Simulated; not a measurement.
MoPd: the effect of functional

MoPd:

```
Pd Mo
1.0
     2.81240    0.00000    0.00000
    -1.40620    2.43561    0.00000
     0.00000    0.00000    4.59661
Pd Mo
1 1
Cartesian
  0.0000 1.6237 0.0000
  1.4062 0.8119 2.2983
```

The cell comes from a database or a generator and needn't be the stable form of this composition.

The cell isn't the ideal one: volume scaled by 1.02.

Alike in all runs:

| Property | Result |
| --- | --- |
| Program | unnamed code |
| Task | single point |
| Potentials or basis | all-electron LAPW, scalar-relativistic |
| Cutoff | 254 eV (chosen from the basis error) |
| Basis error allowed | 0.001 eV/atom |
| k mesh | 11 × 11 × 6 |
| Occupations | fermi-dirac, width 0.05 eV |
| Spin | no spin polarisation |

**Question.** One run gave: pressure -14.3 GPa. Which functional did it use?
A. r2SCAN
B. LDA
C. PBEsol

**Answer.** C.

```csv
functional,pressure (GPa)
LDA,-19.1
PBEsol,-14.3
r2SCAN,-10.3
```

Wall time of the runs with 2 atoms in the input: PBEsol single point, 54 s; LDA single point, 61 s; r2SCAN single point, 80 s. They ran on one thread of Intel Xeon at 2.7 GHz. This isn't a like-for-like benchmark. The hosts were shared, so the times are rough. The program was a development build.
